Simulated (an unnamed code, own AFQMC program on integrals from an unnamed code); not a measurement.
# ScB (triplet): AFQMC on the coupled-cluster ladder, def2-TZVPP, part 2 of 2

unnamed code, Gaussian basis, and an in-house AFQMC program on its integrals; all values are calculated; def2-TZVPP, frozen cores. Earlier steps stand in the parts before.

### Step 11. Phaseless AFQMC, CISD trial on UHF

It reads the integrals that the CCSD(T) run on this determinant wrote.

Run with:

```sh
> afqmc ham --method phaseless --trial cisd --walkers 1900 --populations 20 --least-time 60 --time-step 0.005 --steps-per-block 50 --equilibration-blocks 40 --max-blocks 4000 --target-error 0.00015 --factor-cut 1e-05 --start spin_pure --seed 2257 --release-times 0.24,0.6,1.2,2,3,4.2 --release-step 0.04 --release-every 3 --taylor-order 6
```

What it wrote:

```text
orbitals 85  electrons 4 2  factors 606 of 632
reference energy -784.28517883 Eh
CCSD correlation -0.11809447 Eh in 25 cycles, weight of the determinant in the CISD state 0.7070
energy of the start -784.390971 Eh
 block  time / (1/Eh)  mean weight  energy / Eh
     1     0.250  1.0003  -784.395543
     2     0.500  0.9996  -784.399073
     3     0.750  0.9999  -784.401883
     4     1.000  1.0001  -784.404361
     5     1.250  0.9999  -784.405858
     6     1.500  0.9999  -784.407107
     7     1.750  1.0000  -784.408439
     8     2.000  0.9999  -784.409614
     9     2.250  0.9999  -784.409663
    10     2.500  1.0000  -784.410280
    11     2.750  1.0001  -784.411153
    21     5.250  0.9999  -784.414193
    31     7.750  1.0000  -784.414467
    41    10.250  0.9997  -784.413953
    51    12.750  1.0005  -784.413473
    61    15.250  1.0003  -784.415714
    71    17.750  0.9998  -784.416204
    81    20.250  1.0001  -784.413816
    91    22.750  1.0002  -784.413756
   101    25.250  1.0000  -784.411204
   111    27.750  1.0005  -784.413399
   121    30.250  0.9995  -784.411541
   131    32.750  0.9997  -784.415460
   141    35.250  0.9988  -784.414405
   151    37.750  0.9996  -784.411776
   161    40.250  1.0002  -784.412500
   171    42.750  1.0003  -784.413412
   181    45.250  1.0000  -784.414794
   191    47.750  1.0001  -784.411950
   201    50.250  1.0005  -784.412755
   211    52.750  1.0003  -784.410462
   221    55.250  1.0004  -784.411678
   231    57.750  1.0005  -784.412787
   241    60.250  1.0000  -784.416168
   251    62.750  0.9996  -784.413552
   261    65.250  0.9999  -784.413366
   271    67.750  1.0000  -784.414064
   281    70.250  1.0000  -784.415291
   291    72.750  1.0005  -784.411672
   301    75.250  1.0000  -784.412157
   311    77.750  0.9995  -784.415045
   321    80.250  1.0005  -784.413452
   331    82.750  1.0008  -784.412218
   341    85.250  0.9988  -784.415570
   351    87.750  0.9998  -784.409990
   361    90.250  1.0004  -784.411935
   371    92.750  1.0003  -784.413175
   381    95.250  0.9999  -784.412772
   391    97.750  1.0000  -784.410607
   401   100.250  0.9999  -784.410893
   411   102.750  0.9993  -784.412482
   421   105.250  0.9998  -784.413876
error from the spread of 20 populations
released: time / (1/Eh)  energy / Eh  error  mean overlap
  0.24  -784.413574  0.000883  0.9983
  0.60  -784.414567  0.001348  0.9971
  1.20  -784.415929  0.001420  0.9994
  2.00  -784.418827  0.000748  1.0028
  3.00  -784.419193  0.000746  1.0090
  4.20  -784.420302  0.000946  1.0201
energy -784.413022 +/- 0.000204 Eh
```

Energy -21344.9657 ± 0.0056 eV. Caveats: constraint bias not in the error.

### Step 12. CCSD(T) on ROHF

in.yaml

```yaml
crystal:
  periodic: [false, false, false]
  atoms:
    - {symbol: Sc, position_ang: [0.000000, 0.000000, 0.000000]}
    - {symbol: B, position_ang: [0.000000, 0.000000, 2.249600]}
basis:
  gaussian: {orbitals: def2-TZVPP}
magnetization: {spin_polarized: false, initial_magnetization: 2}
correlation: {method: ccsd_t, electrons: outside_noble_gas, hamiltonian_folder: ham}
```

Run with:

```sh
> dft run in.yaml --threads 1 --pin off --events-out ev --progress --plain --max-ram 16896MiB --backend cuda --devices 0, --max-vram 18GiB
```

What it wrote, cut to the lines that bear on the results:

```text
Functional definition: HF
  name "HF"
  cite "Fock, Z. Phys. 61, 126 (1930) doi:10.1007/BF01340294"
  parent pbe
[...]
632 factors; integrals over basis functions are off by at most 1.1e-3 eV
[...]
mean field -21340.63373511 eV, -784.2538245644 hartree, gradient 2.1e-6 eV, S^2 2.000000; 33 other end points of the search recorded, 0 dependent functions left out
[...]
determinant -21340.63373511 eV, -784.2538245644 hartree, with singles and doubles -21344.37625015 eV, -784.3913594551 hartree
determinant -21340.11249566 eV, -784.2346693677 hartree, with singles and doubles -21344.52333503 eV, -784.3967647248 hartree
determinant -21339.96884566 eV, -784.2293903277 hartree, with singles and doubles -21344.36273654 eV, -784.3908628390 hartree
determinant -21339.88969081 eV, -784.2264814406 hartree, with singles and doubles -21343.80963526 eV, -784.3705367420 hartree
[...]
determinant -21340.11249566 eV, -784.2346693677 hartree, with singles and doubles -21344.60170205 eV, -784.3996446597 hartree
determinant -21339.96884566 eV, -784.2293903277 hartree, with singles and doubles -21344.51836508 eV, -784.3965820826 hartree
determinant -21339.54255700 eV, -784.2137245084 hartree, with singles and doubles -21344.03436794 eV, -784.3787955158 hartree
unrestricted determinant -21341.48692811 eV, -784.2851788287 hartree, S^2 2.9359
10 core orbitals not correlated: weight in the atoms' cores, before any rotation towards them, 0.999 or more for the frozen orbitals, at most 0.001 for the correlated occupied ones
reference -21340.11249566 eV, -784.2346693677 hartree; 4, 2 occupied and 81, 83 virtual orbitals, 632 factors
second order -3.23339709 eV of doubles, -0.05597863 eV of singles
cycle   1  -4.48920852 eV  change   -2.1e-6 eV  update   5.5e-6
perturbative correction -0.40518201 eV, -0.0148901641 hartree
Total energy: -21345.00688618 eV, -784.4145349019 hartree
```

Wall time 58 s (1 × NVIDIA H100 80GB HBM3 with 1 thread of AMD EPYC 7R13 (Zen 3), shared host); peak host memory 1.8 GiB.

From the report: correlation -4.8944 eV; T1 0.228; largest double amplitude 0.17.

This run also writes the integrals to the folder ham.

### Step 13. CCSDT(Q) on ROHF

Edit in.yaml of step 12 so:

```diff
@@ -8,2 +8,2 @@
 magnetization: {spin_polarized: false, initial_magnetization: 2}
-correlation: {method: ccsd_t, electrons: outside_noble_gas, hamiltonian_folder: ham}
+correlation: {method: ccsdt_q, electrons: outside_noble_gas}
```

Same command.

What it wrote, cut to the lines that bear on the results:

```text
Functional definition: HF
  name "HF"
  cite "Fock, Z. Phys. 61, 126 (1930) doi:10.1007/BF01340294"
  parent pbe
[...]
1139 factors; integrals over basis functions are off by at most 1.8e-7 eV
[...]
mean field -21340.63373724 eV, -784.2538246424 hartree, gradient 2.1e-6 eV, S^2 2.000000; 36 other end points of the search recorded, 0 dependent functions left out
[...]
determinant -21340.63373724 eV, -784.2538246424 hartree, with singles and doubles -21344.37064746 eV, -784.3911535602 hartree
determinant -21340.11249901 eV, -784.2346694909 hartree, with singles and doubles -21344.52506802 eV, -784.3968284111 hartree
determinant -21339.96884934 eV, -784.2293904628 hartree, with singles and doubles -21344.36348188 eV, -784.3908902298 hartree
determinant -21339.88969415 eV, -784.2264815632 hartree, with singles and doubles -21343.80806483 eV, -784.3704790299 hartree
[...]
determinant -21340.11249901 eV, -784.2346694909 hartree, with singles and doubles -21344.60170639 eV, -784.3996448192 hartree
determinant -21339.96884934 eV, -784.2293904628 hartree, with singles and doubles -21344.51836305 eV, -784.3965820080 hartree
determinant -21339.54256012 eV, -784.2137246229 hartree, with singles and doubles -21344.03436982 eV, -784.3787955848 hartree
unrestricted determinant -21341.48693207 eV, -784.2851789743 hartree, S^2 2.9359
10 core orbitals not correlated: weight in the atoms' cores, before any rotation towards them, 0.999 or more for the frozen orbitals, at most 0.001 for the correlated occupied ones
reference -21340.11249901 eV, -784.2346694909 hartree; 4, 2 occupied and 81, 83 virtual orbitals, 1139 factors
second order -3.23340170 eV of doubles, -0.05597873 eV of singles
cycle   1  -3.60960336 eV  change   -3.2e-1 eV  update   1.7e-1
[...]
cycle  13  -4.97055687 eV  change   -1.5e-7 eV  update   3.0e-7
perturbative correction -0.06706256 eV, -0.0024645035 hartree
Total energy: -21345.15011844 eV, -784.4197985904 hartree
```

It took 86 s on 1 × NVIDIA H100 80GB HBM3 with 1 thread of AMD EPYC 7R13 (Zen 3), shared host; peak host memory 1.8 GiB.

From the report: correlation -5.0376 eV; T1 0.223; largest double amplitude 0.25.

### Step 14. AFQMC on the ladder

On the UHF determinant, counted from CCSDT(Q) (a yardstick, not exact):

```
                                                level  energy (eV)  from CCSDT(Q) (meV)  statistical error (meV)
                                                   HF  -21341.4869              +3666.2                                  
                                                  MP2  -21343.6639              +1489.2                                  
                                                 CCSD  -21344.7004               +452.7                                  
                                              CCSD(T)  -21344.9617               +191.4                                  
                                             CCSDT(Q)  -21345.1531                  0.0                                  
Phaseless AFQMC, CISD trial, step 0.005, 1900 walkers  -21344.9657               +187.4                      5.6
```

The functionals' totals stand on their own zeros and serve differences with other points: PBE -21363.212 eV; r2SCAN -21368.881 eV; PBE0 -21363.996 eV; B3LYP -21370.736 eV; wB97M-V -21368.398 eV; B2PLYP -21362.895 eV.

### Step 15. What came out

This closing draws on all 2 parts.

```
                                        quantity             value
                    CCSD(T) on UHF from CCSDT(Q)        +191.4 meV
Phaseless AFQMC, CISD trial on UHF from CCSDT(Q)  +187.4 ± 5.6 meV
```

In words: On UHF the phaseless walk with the CISD trial lies +187.4 meV from CCSDT(Q), 34 times its error bar. Error bars are statistical and leave out the constraint, the time step and what remains of the start.
